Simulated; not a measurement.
# BPd2: other elements on the same sites, part 2 of 2

Aim: put other elements on the sites of BPd2 (B → In), relax each crystal within the symmetry of the start, and see how size, gap and stability follow.

DFT r2SCAN, scalar-relativistic, plane waves, PAW. Earlier steps stand in the parts before.

### 5 Relaxing cell and atoms (InPd2)

File input.yaml:

```yaml
crystal:
  lattice:
    - [7.4809782337, 0.0, 0.0]
    - [0.0, 4.6725478229, 0.0]
    - [0.0, 0.0, 2.9800911786]
  atoms:
    - { symbol: In, position: [0.0, 0.0, 0.0] }
    - { symbol: In, position: [0.5, 0.5, 0.5] }
    - { symbol: Pd, position: [0.1926535066, 0.5000027972, 0.0] }
    - { symbol: Pd, position: [0.8073464934, 0.4999972028, 0.0] }
    - { symbol: Pd, position: [0.6926535066, -2.7972e-06, 0.5] }
    - { symbol: Pd, position: [0.3073464934, 1.0000027972, 0.5] }
basis:
  ecutwfc: 500
kpoints:
  mp_grid: { grid: [6, 8, 12] }
hamiltonian:
  xc: r2scan
scf:
  occupations: { method: gaussian, width: 0.1 }
output:
  forces: true
  stress: true
  eigenvalues: true
relax:
  adjacent_minimum: "off"
  f_tol: 0.01
  max_steps: 60
  cell: { stress_tol: 0.1 }
```

Command:

```console
$ dft run input.yaml --threads 1 --pin off --max-ram 2560MiB --backend cpu --events-out ev --progress --plain --runs-dir out
```

Log:

```text
Warning: the atoms were moved onto the symmetric positions of the space group found under crystal.symmetry.tolerance 1.0e-5 (fractional; no operation is sought that the atoms, as they stand in a round, miss by more than twice it, and no atom is moved by as much as it), and the run uses the moved positions. Before a round's move an operation carried an atom to 2.61e-5 Å from where it should land, the largest such distance. Atom 2 (counting from 0) moved farthest, by 1.31e-5 Å; the longest move in fractions of the cell, of whichever atom, is 0.27 of the tolerance, in 1 round. To run the atoms as typed, lower crystal.symmetry.tolerance until the operations that they miss are no longer found, or set crystal.symmetry.detect: false (a key that needs symmetry detection or time reversal refuses this as the deck is read). The positions used, in the order of the run's atom list: position: [0.0, 0.0, 0.0]; position: [0.5, 0.5, 0.5]; position: [0.1926535066, 0.5, 0.0]; position: [0.8073464934, 0.5, 0.0]; position: [0.6926535066, -2.9919321279390024e-17, 0.5]; position: [0.3073464934, 1.0, 0.5];
Warning: RAYON_NUM_THREADS=1 ignored (pool sized by the plan → 1); use --threads N
Engine: dft, aarch64-unknown-linux-gnu
Pseudopotentials: kind: paw
Pseudopotential: In, paw, valence charge 13, recommended cutoff 500 eV (meta_gga), In.paw
Pseudopotential: Pd, paw, valence charge 18, recommended cutoff 500 eV (meta_gga), Pd.paw
Functional definition: r2SCAN
  parameter k0 = 0.174
  parameter k1 = 0.065
  parameter a1 = 4.9479
  exchange = r2scan_x(k0 = k0, k1 = k1, a1 = a1)
  correlation = r2scan_c
Crystal: 6 atoms, lattice volume = 104.170 Å³
Basis set: ecut = 500 eV, 2657 PW (Γ), exchange–correlation on 240×144×96 points (64 copies of the dense FFT grid, shifted against one another)
Bands: 59, of which v1, the nominal top of the filled ones, is band 49 counted from 1 (48 counted from 0)
Symmetry: 16 space group operations
Space group: Immm (ITA 71), of the structure as read, at distance tolerance 4.7e-5 Å
k-points: 140 of 576
Non-local potential: In, projectors of the file, l = 0: 2, l = 1: 2, l = 2: 2, l = 3: 2
Non-local potential: Pd, projectors of the file, l = 0: 2, l = 1: 2, l = 2: 2, l = 3: 1
PAW form: soft (Blöchl's): semilocal exchange-correlation on the pseudo side does not see the compensation charge
PAW frozen core: In, regenerated for the run's functional (the file was generated under x = pbe(κ = 0.804, μ = 0.2195149727645171), c = pbe(β = 0.06672455060314922))
PAW frozen core: Pd, regenerated for the run's functional (the file was generated under x = pbe(κ = 0.804, μ = 0.2195149727645171), c = pbe(β = 0.06672455060314922))
PAW one-centre angular grid: In, 590 points (default); XC on 289 of its mesh's 2783 points in the sphere
PAW one-centre angular grid: Pd, 590 points (default); XC on 160 Gauss nodes
Initial density: superposition of atomic densities (neutral atoms: chi_scale 0, normalization atom), corrected by the library's trained network
Initial wavefunctions: pseudopotential atomic-orbital guess
Functional: x = r2scan, c = r2scan; τ floored in thin density (d = 2e-4 eV/Å³)
SCF iter   1: F=—  HF=-39169.039797 eV  |F-HF|=—  |Δ(HF+E_count)|=         —  Δρ=1.43e-2  dr2=1.73e-1  dr2_τ=3.64e-2  ethr=1.77e-3  ⟨swp⟩=5.9  Hψ=30478  notcnv=0  defer=78
preconditioner: auto → Kerker (q_TF=auto, 2.701 Å⁻¹)  [metal: Δε(μ)=0.010 eV  Ē_g=12.144 eV  σ=0.100 eV  W_gap=0.06  n_scr=40 (ndim 8)  ℏωp=29.6 eV  f_vac=0.000  D(μ)=2.13/eV (n_scr^D=10)]
SCF iter   2: F=—  HF=-39169.070966 eV  |F-HF|=—  |Δ(HF+E_count)|=   3.12e-2  Δρ=6.64e-3  dr2=1.85e-2  dr2_τ=3.29e-3  ethr=1.76e-4  ⟨swp⟩=2.2  Hψ=11797  notcnv=0  defer=208
SCF iter   3: F=—  HF=-39169.070791 eV  |F-HF|=—  |Δ(HF+E_count)|=   1.75e-4  Δρ=2.73e-3  dr2=7.56e-3  dr2_τ=3.85e-4  ethr=1.89e-5  ⟨swp⟩=2.2  Hψ=14684  notcnv=0  defer=208
SCF iter   4: F=—  HF=-39169.069805 eV  |F-HF|=—  |Δ(HF+E_count)|=   9.86e-4  Δρ=5.72e-4  dr2=4.89e-4  dr2_τ=1.28e-5  ethr=7.71e-6  ⟨swp⟩=2.4  Hψ=11478  notcnv=0  defer=208
SCF iter   5: F=—  HF=-39169.069956 eV  |F-HF|=—  |Δ(HF+E_count)|=   1.50e-4  Δρ=2.58e-4  dr2=7.73e-5  dr2_τ=1.65e-6  ethr=4.99e-7  ⟨swp⟩=2.0  Hψ=10929  notcnv=0  defer=208
SCF iter   6: F=—  HF=-39169.069986 eV  |F-HF|=—  |Δ(HF+E_count)|=   3.00e-5  Δρ=6.58e-5  dr2=5.74e-6  dr2_τ=1.39e-7  ethr=7.88e-8  ⟨swp⟩=2.0  Hψ=10933  notcnv=0  defer=208
SCF iter   7: F=—  HF=-39169.069989 eV  |F-HF|=—  |Δ(HF+E_count)|=   3.45e-6  Δρ=2.27e-5  dr2=3.93e-7  dr2_τ=2.43e-8  ethr=5.86e-9  ⟨swp⟩=2.0  Hψ=12325  notcnv=0  defer=208
SCF iter   8: F=-39169.069989 eV  HF=-39169.069989 eV  |F-HF|=3.43e-8  |Δ(HF+E_count)|=   3.40e-7  Δρ=6.64e-6  dr2=3.41e-8  dr2_τ=1.93e-9  ethr=1.02e-10  ⟨swp⟩=9.9  Hψ=35409  notcnv=0
SCF 1 converged in 8 iterations: F = -39169.069989 eV  dr2 = 3.41e-8
relax step   1: F+E_penalty+E_count = -39169.06998933 eV  Δ(F+E_penalty+E_count) = +0.000e0 eV  max|allowed force component| = 5.000e-2 eV/Å  Δτ_max = 0.0000 Å  P = +0.144 GPa  Ω = 104.170 Å³  (8 SCF iters, dr2 threshold 1.00e-7 eV, accepted)
Crystal: 6 atoms, lattice volume = 104.909 Å³
Initial density: handed on by an earlier stage of this run
Initial wavefunctions: those handed on with the density
iter 1 solved again at ethr=4.28e-6 eV; its pass at ethr=3.10e-3 eV (dr2=4.19e-3 eV) is discarded
SCF iter   1: F=—  HF=-39169.008914 eV  |F-HF|=—  |Δ(HF+E_count)|=         —  Δρ=2.34e-3  dr2=4.91e-3  dr2_τ=7.67e-2  ethr=4.28e-6  ⟨swp⟩=2.0  Hψ=41183  notcnv=0
preconditioner: auto → Kerker (q_TF=auto, 2.697 Å⁻¹)  [metal: Δε(μ)=0.026 eV  Ē_g=12.056 eV  σ=0.100 eV  W_gap=0.14  n_scr=40 (ndim 8)  ℏωp=29.5 eV  f_vac=0.000  D(μ)=2.11/eV (n_scr^D=10)]
SCF iter   2: F=—  HF=-39169.073975 eV  |F-HF|=—  |Δ(HF+E_count)|=   6.51e-2  Δρ=1.39e-3  dr2=1.56e-3  dr2_τ=1.82e-4  ethr=4.28e-6  ⟨swp⟩=2.0  Hψ=15155  notcnv=0
SCF iter   3: F=—  HF=-39169.073915 eV  |F-HF|=—  |Δ(HF+E_count)|=   6.01e-5  Δρ=8.55e-4  dr2=6.07e-4  dr2_τ=2.96e-5  ethr=1.59e-6  ⟨swp⟩=1.1  Hψ=8281  notcnv=0
SCF iter   4: F=—  HF=-39169.073914 eV  |F-HF|=—  |Δ(HF+E_count)|=   9.52e-7  Δρ=1.56e-4  dr2=2.72e-5  dr2_τ=4.97e-6  ethr=6.20e-7  ⟨swp⟩=2.0  Hψ=11420  notcnv=0
SCF iter   5: F=—  HF=-39169.073921 eV  |F-HF|=—  |Δ(HF+E_count)|=   7.61e-6  Δρ=5.64e-5  dr2=3.91e-6  dr2_τ=1.38e-7  ethr=2.77e-8  ⟨swp⟩=2.0  Hψ=11490  notcnv=0
SCF iter   6: F=-39169.073923 eV  HF=-39169.073923 eV  |F-HF|=1.01e-7  |Δ(HF+E_count)|=   1.17e-6  Δρ=1.46e-5  dr2=3.18e-7  dr2_τ=9.19e-9  ethr=6.12e-10  ⟨swp⟩=4.4  Hψ=35207  notcnv=0
SCF 2 converged in 6 iterations: F = -39169.073923 eV  dr2 = 3.18e-7
relax step   2: F+E_penalty+E_count = -39169.07392265 eV  Δ(F+E_penalty+E_count) = -3.933e-3 eV  max|allowed force component| = 2.812e-2 eV/Å  Δτ_max = 0.0115 Å  P = -0.293 GPa  Ω = 104.909 Å³  energy of the carried Pulay correction = -7.868e-4 eV  (6 SCF iters, dr2 threshold 6.00e-7 eV, accepted)
Crystal: 6 atoms, lattice volume = 104.323 Å³
iter 1 solved again at ethr=3.69e-6 eV; its pass at ethr=3.10e-3 eV (dr2=3.62e-3 eV) is discarded
SCF iter   1: F=—  HF=-39169.040224 eV  |F-HF|=—  |Δ(HF+E_count)|=         —  Δρ=1.74e-3  dr2=3.37e-3  dr2_τ=4.49e-2  ethr=3.69e-6  ⟨swp⟩=1.9  Hψ=36210  notcnv=0
preconditioner: auto → Kerker (q_TF=auto, 2.700 Å⁻¹)  [metal: Δε(μ)=0.031 eV  Ē_g=12.106 eV  σ=0.100 eV  W_gap=0.17  n_scr=40 (ndim 8)  ℏωp=29.5 eV  f_vac=0.000  D(μ)=2.01/eV (n_scr^D=10)]
SCF iter   2: F=—  HF=-39169.073241 eV  |F-HF|=—  |Δ(HF+E_count)|=   3.30e-2  Δρ=9.35e-4  dr2=5.51e-4  dr2_τ=1.03e-4  ethr=3.44e-6  ⟨swp⟩=2.0  Hψ=15134  notcnv=0
SCF iter   3: F=—  HF=-39169.073248 eV  |F-HF|=—  |Δ(HF+E_count)|=   6.32e-6  Δρ=5.56e-4  dr2=1.90e-4  dr2_τ=1.21e-5  ethr=5.62e-7  ⟨swp⟩=1.7  Hψ=10214  notcnv=0
SCF iter   4: F=—  HF=-39169.073269 eV  |F-HF|=—  |Δ(HF+E_count)|=   2.16e-5  Δρ=7.79e-5  dr2=8.03e-6  dr2_τ=1.42e-6  ethr=1.94e-7  ⟨swp⟩=2.0  Hψ=11889  notcnv=0
SCF iter   5: F=—  HF=-39169.073269 eV  |F-HF|=—  |Δ(HF+E_count)|=   5.63e-7  Δρ=4.44e-5  dr2=3.40e-6  dr2_τ=7.77e-8  ethr=8.19e-9  ⟨swp⟩=1.2  Hψ=8334  notcnv=0
SCF iter   6: F=-39169.073268 eV  HF=-39169.073268 eV  |F-HF|=1.07e-7  |Δ(HF+E_count)|=   3.01e-7  Δρ=1.05e-5  dr2=2.46e-7  dr2_τ=3.75e-9  ethr=5.42e-10  ⟨swp⟩=3.8  Hψ=33011  notcnv=0
SCF 3 converged in 6 iterations: F = -39169.073268 eV  dr2 = 2.46e-7
relax step   3: F+E_penalty+E_count = -39169.07326836 eV  Δ(F+E_penalty+E_count) = +6.543e-4 eV  max|allowed force component| = 4.264e-2 eV/Å  Δτ_max = 0.0092 Å  P = +0.783 GPa  Ω = 104.323 Å³  energy of the carried Pulay correction = -1.636e-4 eV  (6 SCF iters, dr2 threshold 5.31e-7 eV, rejected (line search))
Crystal: 6 atoms, lattice volume = 104.805 Å³
iter 1 solved again at ethr=1.76e-6 eV; its pass at ethr=3.10e-3 eV (dr2=1.72e-3 eV) is discarded
SCF iter   1: F=—  HF=-39169.063937 eV  |F-HF|=—  |Δ(HF+E_count)|=         —  Δρ=1.22e-3  dr2=1.99e-3  dr2_τ=1.30e-2  ethr=1.76e-6  ⟨swp⟩=2.2  Hψ=33277  notcnv=0
preconditioner: auto → Kerker (q_TF=auto, 2.698 Å⁻¹)  [metal: Δε(μ)=0.021 eV  Ē_g=12.063 eV  σ=0.100 eV  W_gap=0.12  n_scr=40 (ndim 8)  ℏωp=29.5 eV  f_vac=0.000  D(μ)=1.99/eV (n_scr^D=10)]
SCF iter   2: F=—  HF=-39169.074577 eV  |F-HF|=—  |Δ(HF+E_count)|=   1.06e-2  Δρ=6.46e-4  dr2=2.74e-4  dr2_τ=7.15e-5  ethr=1.76e-6  ⟨swp⟩=2.0  Hψ=14921  notcnv=0
SCF iter   3: F=—  HF=-39169.074564 eV  |F-HF|=—  |Δ(HF+E_count)|=   1.23e-5  Δρ=3.47e-4  dr2=7.39e-5  dr2_τ=4.76e-6  ethr=2.79e-7  ⟨swp⟩=2.4  Hψ=12121  notcnv=0
SCF iter   4: F=—  HF=-39169.074574 eV  |F-HF|=—  |Δ(HF+E_count)|=   9.62e-6  Δρ=8.78e-5  dr2=1.13e-5  dr2_τ=8.40e-7  ethr=7.54e-8  ⟨swp⟩=2.2  Hψ=13011  notcnv=0
SCF iter   5: F=—  HF=-39169.074572 eV  |F-HF|=—  |Δ(HF+E_count)|=   2.36e-6  Δρ=4.42e-5  dr2=3.09e-6  dr2_τ=7.73e-8  ethr=1.15e-8  ⟨swp⟩=1.0  Hψ=8260  notcnv=0
SCF iter   6: F=—  HF=-39169.074571 eV  |F-HF|=—  |Δ(HF+E_count)|=   4.58e-7  Δρ=9.76e-6  dr2=1.71e-7  dr2_τ=3.08e-9  ethr=3.15e-9  ⟨swp⟩=2.0  Hψ=10485  notcnv=0
SCF iter   7: F=—  HF=-39169.074571 eV  |F-HF|=—  |Δ(HF+E_count)|=   2.93e-8  Δρ=2.85e-6  dr2=1.31e-8  dr2_τ=3.21e-10  ethr=1.74e-10  ⟨swp⟩=2.0  Hψ=11192  notcnv=0
SCF iter   8: F=—  HF=-39169.074571 eV  |F-HF|=—  |Δ(HF+E_count)|=   1.26e-9  Δρ=1.41e-6  dr2=3.12e-9  dr2_τ=1.06e-10  ethr=1.34e-11  ⟨swp⟩=2.0  Hψ=11410  notcnv=0
SCF iter   9: F=-39169.074571 eV  HF=-39169.074571 eV  |F-HF|=7.28e-12  |Δ(HF+E_count)|=  1.96e-10  Δρ=3.45e-7  dr2=1.86e-10  dr2_τ=5.68e-12  ethr=1.00e-12  ⟨swp⟩=3.0  Hψ=31720  notcnv=0
SCF 4 converged in 9 iterations: F = -39169.074571 eV  dr2 = 1.86e-10
relax step   4: F+E_penalty+E_count = -39169.07457101 eV  Δ(F+E_penalty+E_count) = -6.484e-4 eV  max|allowed force component| = 9.011e-4 eV/Å  Δτ_max = 0.0045 Å  P = -0.004 GPa  Ω = 104.805 Å³  energy of the carried Pulay correction = -6.767e-4 eV  (9 SCF iters, accepted)
Initial wavefunctions: pseudopotential atomic-orbital guess (no wavefunctions were taken with the density)
iter 1 solved again at ethr=2.23e-8 eV; its pass at ethr=3.10e-3 eV (dr2=2.18e-5 eV) is discarded
SCF iter   1: F=—  HF=-39169.075341 eV  |F-HF|=—  |Δ(HF+E_count)|=         —  Δρ=5.90e-5  dr2=4.65e-7  dr2_τ=3.56e-6  ethr=2.23e-8  ⟨swp⟩=3.4  Hψ=52860  notcnv=0
preconditioner: auto → Kerker (q_TF=auto, 2.698 Å⁻¹)  [metal: Δε(μ)=0.031 eV  Ē_g=12.064 eV  σ=0.100 eV  W_gap=0.17  n_scr=40 (ndim 8)  ℏωp=29.5 eV  f_vac=0.000  D(μ)=2.02/eV (n_scr^D=10)]
SCF iter   2: F=—  HF=-39169.075344 eV  |F-HF|=—  |Δ(HF+E_count)|=   2.91e-6  Δρ=2.95e-5  dr2=1.14e-7  dr2_τ=1.73e-7  ethr=4.75e-10  ⟨swp⟩=2.1  Hψ=13834  notcnv=0
SCF iter   3: F=—  HF=-39169.075344 eV  |F-HF|=—  |Δ(HF+E_count)|=   7.45e-7  Δρ=4.14e-6  dr2=6.70e-9  dr2_τ=4.21e-9  ethr=1.17e-10  ⟨swp⟩=2.0  Hψ=13519  notcnv=0
SCF iter   4: F=—  HF=-39169.075345 eV  |F-HF|=—  |Δ(HF+E_count)|=   1.13e-8  Δρ=1.59e-6  dr2=6.34e-10  dr2_τ=4.72e-10  ethr=6.84e-12  ⟨swp⟩=2.0  Hψ=13797  notcnv=0
SCF iter   5: F=-39169.075345 eV  HF=-39169.075345 eV  |F-HF|=8.00e-11  |Δ(HF+E_count)|=   1.92e-9  Δρ=1.51e-7  dr2=2.48e-11  dr2_τ=5.42e-12  ethr=1.00e-12  ⟨swp⟩=5.9  Hψ=29874  notcnv=0
SCF 5 converged in 5 iterations: F = -39169.075345 eV  dr2 = 2.48e-11
relax step   5: F+E_penalty+E_count = -39169.07534451 eV  Δ(F+E_penalty+E_count) = -7.735e-4 eV  max|allowed force component| = 8.734e-4 eV/Å  Δτ_max = 0.0000 Å  P = -0.000 GPa  Ω = 104.805 Å³  stress off target by 1.52e-2 GPa  SCF on the basis re-selected at this cell (its energy is not comparable with the rows above)  (5 SCF iters)
basis re-selected at this cell: Δ(F+E_penalty+E_count) = -7.735e-4 eV, ΔP = +0.004 GPa vs the last step (what re-selecting the basis moved, of the pressure what is left beyond the Pulay correction that the steps carried, after the strain that the cell walked since its last selection, with what the two solves' SCF thresholds leave and, on support functions, any second-order correction that the steps lacked; it is no measure of the basis error at this ecutwfc). This SCF's stress stands 1.52e-2 GPa from its target on what of the cell is left free (relax.cell.stress_tol is 1.00e-1 GPa) and its largest allowed force component is 8.73e-4 eV/Å (relax.f_tol is 1.00e-2 eV/Å): within both
SCF converged after 5 iterations
Free energy (F): -39169.075345 eV
Harris-Foulkes:  -39169.075345 eV  (|F-HF|=8.00e-11)
Internal energy: -39169.065253 eV  (E = F + TS)
E sigma→0 (E₀):  -39169.070299 eV
Entropy (-TS):   -0.010092 eV (-1.682 meV/atom)
Fermi energy:    16.192760 eV
--- Per-component energies (eV) ---
  E_band       = -777.376147
  E_kinetic    = 2555.357634
  E_local      = -10140.121924  (includes V_loc(G=0)·N_el)
  E_nonlocal   = 1608.028434
  E_hartree    = 4142.202808
  E_xc         = -1044.796095
  E_vxc        = -1146.797394  (∫ρ·V_xc dr)
  E_paw        = -23460.735967  (= ΣΔE_a)
  E_vpaw       = -2022.279869  (= ΣTr[D̂ρ^β])
  E_aug_tail   = 0.000463  (compensation charges beyond the density's cutoff)
  E_vtau       = 84.030794  (kinetic-family band-sum trace: ∫τ·v_τ [+ j·A + Jᵃ·Aᵃ] dr)
  E_ewald      = -12829.123352
  E_core_change = 0.122745  (= ΣΔE_core)
  E_smearing   = -0.010092  (= −TS)
  E_closure    = -0.000000  (closes the sum)
  Σ components = -39169.075345   (vs F -39169.075345, Δ=0.00e0)
--- Forces (eV/Å), atoms counted from 1 ---
  atom   1  In    -0.00000000     0.00000000     0.00000000
  atom   2  In    -0.00000000    -0.00000000    -0.00000000
  atom   3  Pd     0.00087339     0.00000000     0.00000000
  atom   4  Pd    -0.00087339     0.00000000     0.00000000
  atom   5  Pd     0.00087339     0.00000000     0.00000000
  atom   6  Pd    -0.00087339     0.00000000     0.00000000
  max |Σ_I F_I| component: 2.08e-17 eV/Å
--- Stress (GPa, compression-positive) ---
       -0.014117      -0.000000       0.000000
        0.000000      -0.002004       0.000000
        0.000000       0.000000       0.015242
  P = ⅓ Tr σ = -0.0003 GPa (-0.003 kbar)
--- Band table (eV; the first three rows and the last of 140) ---
  k-point 0: bands = ["-70.2727", "-70.2677", "-70.2532", "-70.2483", "-35.2883", "-35.2822", "-35.2727", "-35.2701", "-35.2051", "-35.2037", "-35.1252", "-35.1189", "-35.1033", "-35.0982", "-35.0487", "-35.0435", "0.7820", "0.7987", "1.2114", "1.2232", "1.2393", "1.2543", "1.3313", "1.3382", "1.3886", "1.3975", "7.0005", "8.8296", "10.6194", "11.5890", "11.6794", "12.1220", "12.4158", "13.2041", "13.2308", "13.2891", "13.3765", "13.4080", "13.7531", "13.7532", "13.7609", "13.8040", "13.9770", "14.0689", "14.5172", "14.5583", "14.6283", "15.2658", "15.4253", "15.4978", "19.4399", "20.1353", "20.3915", "20.6792", "21.4878", "23.4128", "23.6583", "24.5485", "28.2492"]
  k-point 1: bands = ["-70.2720", "-70.2671", "-70.2532", "-70.2483", "-35.2850", "-35.2790", "-35.2723", "-35.2697", "-35.2049", "-35.2035", "-35.1275", "-35.1213", "-35.1078", "-35.1025", "-35.0551", "-35.0497", "0.8271", "0.8434", "1.2154", "1.2265", "1.2418", "1.2556", "1.3087", "1.3162", "1.3684", "1.3774", "7.1236", "8.8982", "10.7325", "11.6319", "11.7392", "12.2213", "12.4526", "13.2119", "13.2372", "13.2626", "13.2799", "13.3521", "13.5165", "13.8620", "13.8902", "13.8925", "13.9871", "14.1122", "14.4969", "14.6126", "14.6408", "14.6499", "15.4248", "16.1592", "19.5418", "20.1612", "20.6714", "20.8000", "21.5412", "23.4458", "23.5943", "23.7176", "26.5366"]
  k-point 2: bands = ["-70.2701", "-70.2651", "-70.2532", "-70.2483", "-35.2756", "-35.2711", "-35.2696", "-35.2688", "-35.2045", "-35.2031", "-35.1343", "-35.1281", "-35.1197", "-35.1139", "-35.0725", "-35.0666", "0.9500", "0.9657", "1.2265", "1.2358", "1.2478", "1.2488", "1.2564", "1.2593", "1.3139", "1.3229", "7.4904", "9.1028", "11.0311", "11.7462", "11.8692", "12.4773", "12.4812", "13.0207", "13.1773", "13.2216", "13.2964", "13.3428", "13.3673", "13.6534", "14.0417", "14.0951", "14.1153", "14.2411", "14.2466", "14.4856", "14.6802", "14.7532", "15.2768", "17.0741", "19.7950", "20.2185", "21.1560", "21.4226", "21.6936", "21.7413", "23.1760", "23.9073", "24.8830"]
  k-point 139: bands = ["-70.2576", "-70.2576", "-70.2528", "-70.2528", "-35.2630", "-35.2630", "-35.2419", "-35.2419", "-35.2391", "-35.2391", "-35.1977", "-35.1977", "-35.1123", "-35.1123", "-35.1106", "-35.1106", "1.0096", "1.0096", "1.0990", "1.0990", "1.2473", "1.2473", "1.2644", "1.2644", "1.4875", "1.4875", "11.1344", "11.1344", "11.5909", "11.5909", "11.9276", "11.9276", "12.2166", "12.2166", "13.0455", "13.0455", "13.2442", "13.2442", "13.6399", "13.6399", "13.8909", "13.8909", "14.9270", "14.9270", "15.2988", "15.2988", "16.1386", "16.1386", "16.6331", "16.6331", "17.5549", "17.5549", "18.0383", "18.0383", "23.3940", "23.3940", "23.4929", "23.4929", "24.5096"]
--- Relaxed structure (4 steps of the walk, 3 accepted, 1 SCFs on fresh bases) ---
  F+E_penalty+E_count = -39169.07534451 eV   max|allowed force component| = 8.734e-4 eV/Å   (the final SCF, on the basis selected at the relaxed cell)
  cell:  # Å, volume = 104.8049 Å³
    - [7.440716453874627, -9.569039172210052e-36, 0.0]
    - [-5.9767308170927525e-36, 4.666324074709367, 0.0]
    - [0.0, 0.0, 3.0185051626923363]
  atoms:
    - { symbol: In, position: [-1.932371478017736e-20, -2.1467699223656573e-37, -6.731931693263967e-37] }
    - { symbol: In, position: [0.5, 0.5, 0.49999999999999994] }
    - { symbol: Pd, position: [0.1947858688557782, 0.5, -1.178088046321194e-36] }
    - { symbol: Pd, position: [0.8052141311442218, 0.5, -1.178088046321194e-36] }
    - { symbol: Pd, position: [0.6947858688557782, -2.9919321279390024e-17, 0.49999999999999994] }
    - { symbol: Pd, position: [0.3052141311442218, 1.0, 0.49999999999999994] }
```

Wall time 8 min (1 thread of Arm Neoverse V2, shared host); peak memory 1.1 GiB.

The steps of the relaxation:

| step | energy from step 1 (eV/cell) | largest force component (eV/Å) | pressure (GPa) | volume (Å³) |
| --- | --- | --- | --- | --- |
| 1 | 0.0000 | 0.0500 | 0.14 | 104.17 |
| 2 | -0.0039 | 0.0281 | -0.29 | 104.91 |
| 3 | -0.0033 | 0.0426 | 0.78 | 104.32 |
| 4 | -0.0046 | 0.0009 | 0.00 | 104.80 |
| 5 | -0.0054 | 0.0009 | 0.00 | 104.80 |

Step 1 is the start. Step 5 repeats the geometry before it on a plane-wave basis chosen anew for that cell, so its energy need not be comparable with the rows above. Step 3 was tried and not accepted.

|  | before | after | change |
| --- | --- | --- | --- |
| a (Å) | 7.481 | 7.441 | -0.5 % |
| b (Å) | 4.673 | 4.666 | -0.1 % |
| c (Å) | 2.980 | 3.019 | +1.3 % |
| volume (Å³/atom) | 17.36 | 17.47 | +0.6 % |
| shortest distance (Å) | 2.740 | 2.727 | -0.5 % |
| space group (0.01 Å) | Immm | Immm | same |

The run keeps the 16 symmetry operations of the start, so it could not have lowered the symmetry.

### 6 The crystals compared

Lengths are those of the vectors of the cell that was run:

| swap | formula | volume (Å³/atom) | a (Å) | b (Å) | c (Å) | gap (eV) | space group | ΔH_f (eV/atom) |
| --- | --- | --- | --- | --- | --- | --- | --- | --- |
| none | BPd2 | 12.69 | 4.707 | 5.138 | 3.147 | metal | Pnnm (58) | -0.278 |
| B → In | InPd2 | 17.47 | 7.441 | 4.666 | 3.019 | metal | Immm (71) | -0.406 |

Lengths are those of the computed cell. ΔH_f is taken against the elements in their standard states, computed with the same functional; temperature and zero-point motion are left out.

### 7 Summary of results

This closing draws on all 2 parts.

| quantity | value |
| --- | --- |
| B → In (InPd2) | 17.47 Å³/atom, gap none (metal), ΔH_f -0.41 eV/atom |

In words: The volume per atom moves by +37.7 % with B → In. Both are metals at this level. A negative value alone does not show stability: other structures and competing compounds were not computed.
